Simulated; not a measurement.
**BN: phonons**

Aim: for BN, 6 runs in a chain (phonons).

The COD entry's cell or inner coordinates are ideal or old and differ from later refinements, so a difference from it is no clean test against experiment.

Program: an electronic-structure code. Level of theory: DFT PBE+D3(BJ), scalar-relativistic, plane waves, PAW. These are calculated values, not measurements.

## Step 1: The starting structure

Symmetry: P6_3/mmc, No. 194, hexagonal system. The conventional cell has a = 2.481 Å, b = 2.481 Å, c = 6.616 Å, α = 90.00°, β = 90.00°, γ = 120.00°. Around B (site symmetry -6m2) lie 3 N at 1.43 Å. Around N (site symmetry -6m2) lie 3 B at 1.43 Å.

As a file:

```
B N
1.0
     2.48134    0.00000    0.00000
    -1.24067    2.14890    0.00000
     0.00000    0.00000    6.61630
B N
2 2
Direct
  0.33333 0.66667 0.25000
  0.66667 0.33333 0.75000
  0.33333 0.66667 0.75000
  0.66667 0.33333 0.25000
```

The structure rests on an entry of the Crystallography Open Database; cell or positions may have been set otherwise for this series.

## Step 2: Phonons: BN, no spin

input.yaml

```yaml
crystal:
  lattice:
    - [2.481336, 0.0, 0.0]
    - [-1.240668, 2.1489000113, 0.0]
    - [0.0, 0.0, 6.6163]
  atoms:
    - { symbol: B, position: [0.3333333333, 0.6666666667, 0.25] }
    - { symbol: B, position: [0.6666666667, 0.3333333333, 0.75] }
    - { symbol: "N", position: [0.3333333333, 0.6666666667, 0.75] }
    - { symbol: "N", position: [0.6666666667, 0.3333333333, 0.25] }
scf:
  occupations: { method: fixed }
output: {}
hamiltonian:
  xc: pbe
  dispersion: d3bj
kpoints:
  mp_grid: { grid: [12, 12, 4] }
phonons:
  method: dfpt
  dielectric: true
  rigid_motions: translations
```

On the command line:

```sh
$ dft run input.yaml --threads 2 --pin off --max-ram 8192MiB --backend cpu --events-out ev --progress --plain --runs-dir out
```

The log of the run:

```text
Engine: dft, x86_64-unknown-linux-gnu
Pseudopotentials: kind: paw
Pseudopotential: B, paw, valence charge 3, recommended cutoff 420 eV (normal), B.paw
Pseudopotential: N, paw, valence charge 5, recommended cutoff 420 eV (normal), N.paw
Functional definition: PBE
  parameter kappa = 0.804
  parameter beta = 0.06672455060314922
  exchange = pbe_x(kappa = kappa, mu = beta*pi^2/3)
  correlation = pbe_c(beta = beta)
Crystal: 4 atoms, lattice volume = 35.279 Å³
Basis set: ecut = 420 eV, 665 PW (Γ), exchange–correlation on 36×36×96 points (8 copies of the dense FFT grid, shifted against one another)
Bands: 12, of which v1, the nominal top of the filled ones, is band 8 counted from 1 (7 counted from 0)
Symmetry: 24 space group operations
k-points: 164 of 576 (irreducible under 2 space group operations, time reversal used)
Non-local potential: B, projectors of the file, l = 0: 2, l = 1: 2, l = 2: 1
Non-local potential: N, projectors of the file, l = 0: 2, l = 1: 2, l = 2: 1
PAW form: soft (Blöchl's): semilocal exchange-correlation on the pseudo side does not see the compensation charge
PAW one-centre angular grid: B, 110 points (default); XC on 64 Gauss nodes
PAW one-centre angular grid: N, 110 points (default); XC on 64 Gauss nodes
Initial density: superposition of atomic densities (neutral atoms: chi_scale 0, normalization atom), corrected by the library's trained network
Initial wavefunctions: pseudopotential atomic-orbital guess
Functional: x = pbe(κ = 0.804, μ = 0.2195149727645171), c = pbe(β = 0.06672455060314922)
SCF iter   1: F=—  HF=-1085.346021 eV  |F-HF|=—  |Δ(HF+E_count)|=         —  Δρ=1.46e-3  dr2=2.55e-4  ethr=1.77e-3  ⟨swp⟩=5.1  Hψ=10356  notcnv=0  defer=298
preconditioner: auto → none  [insulator: Δε(μ)=4.320 eV  Ē_g=16.060 eV  n_scr=4 (ndim 8)  ℏωp=25.0 eV  f_vac=0.021  ε∞_Penn≈3.4]
SCF iter   2: F=—  HF=-1085.347059 eV  |F-HF|=—  |Δ(HF+E_count)|=   1.04e-3  Δρ=7.39e-4  dr2=4.66e-5  ethr=1.59e-6  ⟨swp⟩=2.3  Hψ=4849  notcnv=0  defer=328
SCF iter   3: F=—  HF=-1085.347416 eV  |F-HF|=—  |Δ(HF+E_count)|=   3.57e-4  Δρ=2.97e-4  dr2=1.51e-5  ethr=2.91e-7  ⟨swp⟩=2.0  Hψ=3608  notcnv=0  defer=328
SCF iter   4: F=—  HF=-1085.347442 eV  |F-HF|=—  |Δ(HF+E_count)|=   2.67e-5  Δρ=5.04e-5  dr2=2.42e-7  ethr=9.44e-8  ⟨swp⟩=2.0  Hψ=3167  notcnv=0  defer=149
SCF iter   5: F=—  HF=-1085.347445 eV  |F-HF|=—  |Δ(HF+E_count)|=   2.45e-6  Δρ=5.92e-6  dr2=8.69e-9  ethr=1.51e-9  ⟨swp⟩=2.0  Hψ=3280  notcnv=0  defer=48
SCF iter   6: F=-1085.347445 eV  HF=-1085.347445 eV  |F-HF|=4.23e-10  |Δ(HF+E_count)|=   9.33e-9  Δρ=6.90e-7  dr2=7.65e-11  ethr=1.00e-12  ⟨swp⟩=6.9  Hψ=13727  notcnv=0
SCF 1 converged in 6 iterations: F = -1085.347445 eV  dr2 = 7.65e-11
DFPT response loops at Γ: preconditioner auto → Resta (q_TF=auto, 2.391 Å⁻¹)  ε∞=3.7 (no band partly filled); β = 1.00, the filter's whole step (`scf.mixing.beta` (0.50) is not read by the response loops at its default; to damp them type it under 1.00, their step now; it binds the ground state too); Broyden in place of MSR1
SCF converged after 6 iterations
Free energy (F): -1085.347445 eV
Harris-Foulkes:  -1085.347445 eV  (|F-HF|=4.23e-10)
Internal energy: -1085.347445 eV  (E = F + TS)
E sigma→0 (E₀):  -1085.347445 eV
Fermi energy:    4.946622 eV
--- Per-component energies (eV) ---
  E_band       = -35.799026
  E_kinetic    = 369.733524
  E_local      = -695.259305  (includes V_loc(G=0)·N_el)
  E_nonlocal   = 116.285142
  E_hartree    = 224.626819
  E_xc         = -185.143696
  E_vxc        = -229.744945  (∫ρ·V_xc dr)
  E_paw        = -413.980995  (= ΣΔE_a)
  E_vpaw       = -46.067420  (= ΣTr[D̂ρ^β])
  E_aug_tail   = 0.000198  (compensation charges beyond the density's cutoff)
  E_ewald      = -501.031541
  E_disp       = -0.577591  (pairwise vdW)
  E_smearing   = -0.000000  (= −TS)
  E_closure    = -0.000000  (closes the sum)
  Σ components = -1085.347445   (vs F -1085.347445, Δ=0.00e0)
--- Band table (eV; the first three rows and the last of 164) ---
  k-point 0: bands = ["-13.0142", "-12.7142", "-1.4174", "0.7253", "3.6505", "3.6505", "3.6865", "3.6865", "10.2303", "15.3993", "16.7522", "16.7522"]
  k-point 1: bands = ["-12.9726", "-12.7607", "-1.1558", "0.3384", "3.6558", "3.6558", "3.6813", "3.6813", "10.9423", "14.4909", "16.7701", "16.7701"]
  k-point 2: bands = ["-12.8691", "-12.8691", "-0.4679", "-0.4679", "3.6689", "3.6689", "3.6689", "3.6689", "12.6449", "12.6449", "16.8134", "16.8134"]
  k-point 163: bands = ["-9.8250", "-9.8250", "-2.7307", "-2.7307", "-0.9652", "-0.9652", "3.7820", "3.7820", "10.7487", "10.7487", "17.1905", "17.1905"]
--- Phonons (Γ-DFPT): 4 representative perturbations + reference, on 164 of 576 k-points (Σ response iterations 12) ---
  k mesh reduced under 2 symmetry operations, with k and −k counted as one. Each operation leaves every solved perturbation unchanged. A smaller set is not considered because the run solves the response to a homogeneous field
  ASR residual: 2.104e-4 → 0.000e0 eV/Å²; symmetrization residual: 1.338e-6 eV/Å²
  pairwise dispersion correction: d3bj (s6 = 1.0, s8 = 0.7875, a1 = 0.4289, a2_bohr = 4.4407), with the weights of each atom's references fixed at the reference crystal's, and the forces and stress that the weights' published response gives there kept as a pressure on the atom's counted neighbours (hamiltonian.dispersion)
  ASR residual per site (eV/Å²): 4.88e-5 4.88e-5 2.10e-4 2.10e-4
  Γ frequencies (cm⁻¹): 0.00 0.00 0.00 44.78 44.78 118.64 736.95 789.94 1410.85 1410.85 1410.88 1410.88
  ε∞ (high-frequency dielectric tensor):
        4.722179     0.000000     0.000000
       -0.000000     4.722179     0.000000
        0.000000     0.000000     2.688728
  ε⁰ (static dielectric tensor: ions relaxed, cell fixed):
        6.398873    -0.000000    -0.000000
       -0.000000     6.398873     0.000000
       -0.000000     0.000000     3.153775
  ε⁰ − ε∞ (ionic part):
        1.676694    -0.000000    -0.000000
       -0.000000     1.676694     0.000000
       -0.000000     0.000000     0.465047
  softest optical mode at Γ: 44.78 cm⁻¹; the repairs (sum rule, projections) moved no ω² at Γ by more than (2.12 cm⁻¹)²
  Born effective charges Z* (e; rows j = field, columns β = displacement):
    site 0:
         2.70185    0.00000    0.00000
        -0.00000    2.70185    0.00000
         0.00000    0.00000    0.74324
    site 1:
         2.70185    0.00000    0.00000
         0.00000    2.70185    0.00000
         0.00000    0.00000    0.74324
    site 2:
        -2.70185    0.00000    0.00000
         0.00000   -2.70185    0.00000
         0.00000    0.00000   -0.74324
    site 3:
        -2.70185    0.00000    0.00000
        -0.00000   -2.70185    0.00000
         0.00000    0.00000   -0.74324
  Z* charge neutrality: 1.448e-5 e pre-enforcement
  k-mesh period / interband length: 29.8 Å / 1.33 Å = 22.32 at k = (0.0000, -0.5000, 0.2500), direct gap 5.002 eV — 14 or more, which is no proof of convergence
  optical modes at Γ without the LO–TO term, one row a degenerate level:
      ω (cm⁻¹)  modes    IR ((D/Å)²/amu)
         44.78      2             0.0000
        118.64      1             0.0000
        736.95      1             4.1776
        789.94      1             0.0000
       1410.85      2             0.0000
       1410.88      2           110.4140
  optical modes at Γ + LO–TO along q̂ = [1.0000, 0.0000, 0.0000]:
      ω (cm⁻¹)  modes    IR ((D/Å)²/amu)
         44.78      2             0.0000
        118.64      1             0.0000
        736.95      1             4.1776
        789.94      1             0.0000
       1410.85      2             0.0000
       1410.88      1            55.2070
       1642.37      1            55.2070
  optical modes at Γ + LO–TO along q̂ = [0.0000, 1.0000, 0.0000]:
      ω (cm⁻¹)  modes    IR ((D/Å)²/amu)
         44.78      2             0.0000
        118.64      1             0.0000
        736.95      1             4.1776
        789.94      1             0.0000
       1410.85      2             0.0000
       1410.88      1            55.2070
       1642.37      1            55.2070
  optical modes at Γ + LO–TO along q̂ = [0.0000, 0.0000, 1.0000]:
      ω (cm⁻¹)  modes    IR ((D/Å)²/amu)
         44.78      2             0.0000
        118.64      1             0.0000
        789.94      1             0.0000
        798.14      1             4.1776
       1410.85      2             0.0000
       1410.88      2           110.4140
```

Wall time 38 s (2 threads of Intel Xeon at 2.30GHz, shared host); peak memory 0.61 GiB.

The optical modes at Γ, the three translations left out and without the macroscopic field of LO modes (i: imaginary):

```csv
cm⁻¹,meV,modes,IR intensity ((D/Å)²/amu)
45,5.6,2,0.00
119,14.7,1,0.00
737,91.4,1,4.18
790,97.9,1,0.00
1411,174.9,2,0.00
1411,174.9,2,110.41
```

Diagonal Born charges in e, distinct sites:

```
atom   Z*xx   Z*yy   Z*zz   mean
  B1   2.70   2.70   0.74   2.05
  N3  -2.70  -2.70  -0.74  -2.05
```

Each polar mode adds Δε = (4.92064×10⁷/V)·S/ν² along x (S its oscillator strength in e²/amu, ν in cm⁻¹, V = 35.28 Å³):

| ν (cm⁻¹) | S_xx | Δε |
| --- | --- | --- |
| 1410.9 | 2.3929 | 1.68 |

The sum is 1.68; with ε∞,xx = 4.72 that makes 6.40, and the run's static tensor has 6.40.

For a wave vector along x the longitudinal modes lie at 1642 cm⁻¹. The Lyddane–Sachs–Teller product Π(ν_LO/ν_TO)² = 1.36 matches ε0/ε∞ = 1.36.

## Step 3: Phonons

Changes to input.yaml since step 2:

```diff
@@ -2,4 +2,4 @@
   lattice:
-    - [2.481336, 0.0, 0.0]
-    - [-1.240668, 2.1489000113, 0.0]
+    - [2.531464, 0.0, 0.0]
+    - [-1.265732, 2.1923121328, 0.0]
     - [0.0, 0.0, 6.6163]
```

On the command line:

```sh
$ dft run input.yaml --threads 2 --pin off --max-ram 8192MiB --backend cpu --events-out ev --progress --plain --runs-dir out
```

The log of the run:

```text
Engine: dft, x86_64-unknown-linux-gnu
Pseudopotentials: kind: paw
Pseudopotential: B, paw, valence charge 3, recommended cutoff 420 eV (normal), B.paw
Pseudopotential: N, paw, valence charge 5, recommended cutoff 420 eV (normal), N.paw
Functional definition: PBE
  parameter kappa = 0.804
  parameter beta = 0.06672455060314922
  exchange = pbe_x(kappa = kappa, mu = beta*pi^2/3)
  correlation = pbe_c(beta = beta)
Crystal: 4 atoms, lattice volume = 36.719 Å³
Basis set: ecut = 420 eV, 713 PW (Γ), exchange–correlation on 36×36×96 points (8 copies of the dense FFT grid, shifted against one another)
Bands: 12, of which v1, the nominal top of the filled ones, is band 8 counted from 1 (7 counted from 0)
Symmetry: 24 space group operations
k-points: 164 of 576 (irreducible under 2 space group operations, time reversal used)
Non-local potential: B, projectors of the file, l = 0: 2, l = 1: 2, l = 2: 1
Non-local potential: N, projectors of the file, l = 0: 2, l = 1: 2, l = 2: 1
PAW form: soft (Blöchl's): semilocal exchange-correlation on the pseudo side does not see the compensation charge
PAW one-centre angular grid: B, 110 points (default); XC on 64 Gauss nodes
PAW one-centre angular grid: N, 110 points (default); XC on 64 Gauss nodes
Initial density: superposition of atomic densities (neutral atoms: chi_scale 0, normalization atom), corrected by the library's trained network
Initial wavefunctions: pseudopotential atomic-orbital guess
Functional: x = pbe(κ = 0.804, μ = 0.2195149727645171), c = pbe(β = 0.06672455060314922)
SCF iter   1: F=—  HF=-1085.347420 eV  |F-HF|=—  |Δ(HF+E_count)|=         —  Δρ=1.65e-3  dr2=2.81e-4  ethr=1.77e-3  ⟨swp⟩=5.0  Hψ=10156  notcnv=0  defer=295
preconditioner: auto → none  [insulator: Δε(μ)=4.208 eV  Ē_g=15.581 eV  n_scr=4 (ndim 8)  ℏωp=24.5 eV  f_vac=0.020  ε∞_Penn≈3.5]
SCF iter   2: F=—  HF=-1085.348396 eV  |F-HF|=—  |Δ(HF+E_count)|=   9.76e-4  Δρ=7.89e-4  dr2=5.50e-5  ethr=1.76e-6  ⟨swp⟩=2.2  Hψ=4853  notcnv=0  defer=328
SCF iter   3: F=—  HF=-1085.348667 eV  |F-HF|=—  |Δ(HF+E_count)|=   2.71e-4  Δρ=3.83e-4  dr2=1.20e-5  ethr=3.43e-7  ⟨swp⟩=2.0  Hψ=3316  notcnv=0  defer=310
SCF iter   4: F=—  HF=-1085.348751 eV  |F-HF|=—  |Δ(HF+E_count)|=   8.46e-5  Δρ=2.21e-5  dr2=8.01e-8  ethr=7.47e-8  ⟨swp⟩=2.0  Hψ=3547  notcnv=0  defer=269
SCF iter   5: F=—  HF=-1085.348753 eV  |F-HF|=—  |Δ(HF+E_count)|=   1.98e-6  Δρ=7.03e-6  dr2=1.42e-8  ethr=5.01e-10  ⟨swp⟩=2.0  Hψ=3278  notcnv=0  defer=20
SCF iter   6: F=—  HF=-1085.348753 eV  |F-HF|=—  |Δ(HF+E_count)|=  7.05e-10  Δρ=1.79e-6  dr2=8.90e-10  ethr=8.85e-11  ⟨swp⟩=2.3  Hψ=3082  notcnv=0  defer=22
SCF iter   7: F=-1085.348753 eV  HF=-1085.348753 eV  |F-HF|=4.55e-13  |Δ(HF+E_count)|=  1.55e-11  Δρ=1.39e-7  dr2=4.46e-12  ethr=1.00e-12  ⟨swp⟩=7.6  Hψ=11815  notcnv=0
SCF 1 converged in 7 iterations: F = -1085.348753 eV  dr2 = 4.46e-12
DFPT response loops at Γ: preconditioner auto → Resta (q_TF=auto, 2.376 Å⁻¹)  ε∞=3.8 (no band partly filled); β = 1.00, the filter's whole step (`scf.mixing.beta` (0.50) is not read by the response loops at its default; to damp them type it under 1.00, their step now; it binds the ground state too); Broyden in place of MSR1
SCF converged after 7 iterations
Free energy (F): -1085.348753 eV
Harris-Foulkes:  -1085.348753 eV  (|F-HF|=4.55e-13)
Internal energy: -1085.348753 eV  (E = F + TS)
E sigma→0 (E₀):  -1085.348753 eV
Fermi energy:    4.598995 eV
--- Per-component energies (eV) ---
  E_band       = -39.142375
  E_kinetic    = 363.676701
  E_local      = -682.904255  (includes V_loc(G=0)·N_el)
  E_nonlocal   = 114.973391
  E_hartree    = 219.104801
  E_xc         = -183.660478
  E_vxc        = -227.823263  (∫ρ·V_xc dr)
  E_paw        = -413.264354  (= ΣΔE_a)
  E_vpaw       = -45.274759  (= ΣTr[D̂ρ^β])
  E_aug_tail   = 0.000204  (compensation charges beyond the density's cutoff)
  E_ewald      = -502.719880
  E_disp       = -0.554883  (pairwise vdW)
  E_smearing   = -0.000000  (= −TS)
  E_closure    = -0.000000  (closes the sum)
  Σ components = -1085.348753   (vs F -1085.348753, Δ=0.00e0)
--- Band table (eV; the first three rows and the last of 164) ---
  k-point 0: bands = ["-13.0173", "-12.7116", "-1.4796", "0.7046", "3.2254", "3.2254", "3.2647", "3.2647", "9.8683", "14.8239", "15.8909", "15.8909"]
  k-point 1: bands = ["-12.9750", "-12.7591", "-1.2143", "0.3074", "3.2306", "3.2306", "3.2588", "3.2588", "10.5663", "13.9448", "15.9097", "15.9097"]
  k-point 2: bands = ["-12.8696", "-12.8696", "-0.5155", "-0.5155", "3.2444", "3.2444", "3.2444", "3.2444", "12.2065", "12.2065", "15.9551", "15.9551"]
  k-point 163: bands = ["-9.9908", "-9.9908", "-2.8893", "-2.8893", "-1.1997", "-1.1997", "3.5052", "3.5052", "10.1750", "10.1750", "16.5457", "16.5457"]
--- Phonons (Γ-DFPT): 4 representative perturbations + reference, on 164 of 576 k-points (Σ response iterations 12) ---
  k mesh reduced under 2 symmetry operations, with k and −k counted as one. Each operation leaves every solved perturbation unchanged. A smaller set is not considered because the run solves the response to a homogeneous field
  ASR residual: 8.524e-5 → 0.000e0 eV/Å²; symmetrization residual: 1.254e-6 eV/Å²
  pairwise dispersion correction: d3bj (s6 = 1.0, s8 = 0.7875, a1 = 0.4289, a2_bohr = 4.4407), with the weights of each atom's references fixed at the reference crystal's, and the forces and stress that the weights' published response gives there kept as a pressure on the atom's counted neighbours (hamiltonian.dispersion)
  ASR residual per site (eV/Å²): 8.52e-5 8.52e-5 1.71e-6 1.71e-6
  Γ frequencies (cm⁻¹): 0.00 0.00 0.00 47.48 47.48 117.39 746.40 798.17 1298.83 1298.83 1298.86 1298.86
  ε∞ (high-frequency dielectric tensor):
        4.799552    -0.000000     0.000000
       -0.000000     4.799552     0.000000
        0.000000     0.000000     2.729280
  ε⁰ (static dielectric tensor: ions relaxed, cell fixed):
        6.742214     0.000000    -0.000000
        0.000000     6.742214    -0.000000
       -0.000000    -0.000000     3.188355
  ε⁰ − ε∞ (ionic part):
        1.942663     0.000000    -0.000000
        0.000000     1.942663    -0.000000
       -0.000000    -0.000000     0.459075
  softest optical mode at Γ: 47.48 cm⁻¹; the repairs (sum rule, projections) moved no ω² at Γ by more than (1.59 cm⁻¹)²
  Born effective charges Z* (e; rows j = field, columns β = displacement):
    site 0:
         2.73143    0.00000    0.00000
         0.00000    2.73143    0.00000
         0.00000    0.00000    0.76303
    site 1:
         2.73143    0.00000    0.00000
         0.00000    2.73143    0.00000
         0.00000    0.00000    0.76303
    site 2:
        -2.73143   -0.00000    0.00000
        -0.00000   -2.73143    0.00000
         0.00000    0.00000   -0.76303
    site 3:
        -2.73143   -0.00000    0.00000
        -0.00000   -2.73143    0.00000
         0.00000    0.00000   -0.76303
  Z* charge neutrality: 1.698e-5 e pre-enforcement
  k-mesh period / interband length: 30.4 Å / 1.33 Å = 22.81 at k = (0.0000, -0.5000, 0.2500), direct gap 4.829 eV — 14 or more, which is no proof of convergence
  optical modes at Γ without the LO–TO term, one row a degenerate level:
      ω (cm⁻¹)  modes    IR ((D/Å)²/amu)
         47.48      2             0.0000
        117.39      1             0.0000
        746.40      1             4.4030
        798.17      1             0.0000
       1298.83      2             0.0000
       1298.86      2           112.8442
  optical modes at Γ + LO–TO along q̂ = [1.0000, 0.0000, 0.0000]:
      ω (cm⁻¹)  modes    IR ((D/Å)²/amu)
         47.48      2             0.0000
        117.39      1             0.0000
        746.40      1             4.4030
        798.17      1             0.0000
       1298.83      2             0.0000
       1298.86      1            56.4221
       1539.44      1            56.4221
  optical modes at Γ + LO–TO along q̂ = [0.0000, 1.0000, 0.0000]:
      ω (cm⁻¹)  modes    IR ((D/Å)²/amu)
         47.48      2             0.0000
        117.39      1             0.0000
        746.40      1             4.4030
        798.17      1             0.0000
       1298.83      2             0.0000
       1298.86      1            56.4221
       1539.44      1            56.4221
  optical modes at Γ + LO–TO along q̂ = [0.0000, 0.0000, 1.0000]:
      ω (cm⁻¹)  modes    IR ((D/Å)²/amu)
         47.48      2             0.0000
        117.39      1             0.0000
        798.17      1             0.0000
        806.73      1             4.4030
       1298.83      2             0.0000
       1298.86      2           112.8442
```

Wall time 34 s (2 threads of Intel Xeon at 2.30GHz, shared host); peak memory 0.63 GiB.

The optical modes at Γ, the three translations left out and without the macroscopic field of LO modes (i: imaginary):

```
cm⁻¹    THz  modes  IR intensity ((D/Å)²/amu)
  47   1.42      2                       0.00
 117   3.52      1                       0.00
 746  22.38      1                       4.40
 798  23.93      1                       0.00
1299  38.94      2                       0.00
1299  38.94      2                     112.84
```

Born effective charges (e), diagonal parts, one row a distinct site:

```
atom   Z*xx   Z*yy   Z*zz   mean
  B1   2.73   2.73   0.76   2.08
  N3  -2.73  -2.73  -0.76  -2.08
```

Each polar mode adds Δε = (4.92064×10⁷/V)·S/ν² along x (S its oscillator strength in e²/amu, ν in cm⁻¹, V = 36.72 Å³):

```csv
ν (cm⁻¹),S_xx,Δε
1298.9,2.4456,1.94
```

The sum is 1.94; with ε∞,xx = 4.80 that makes 6.74, and the run's static tensor has 6.74.

For a wave vector along x the longitudinal modes lie at 1539 cm⁻¹. The Lyddane–Sachs–Teller product Π(ν_LO/ν_TO)² = 1.40 matches ε0/ε∞ = 1.40.

[end of part 1 of 3]
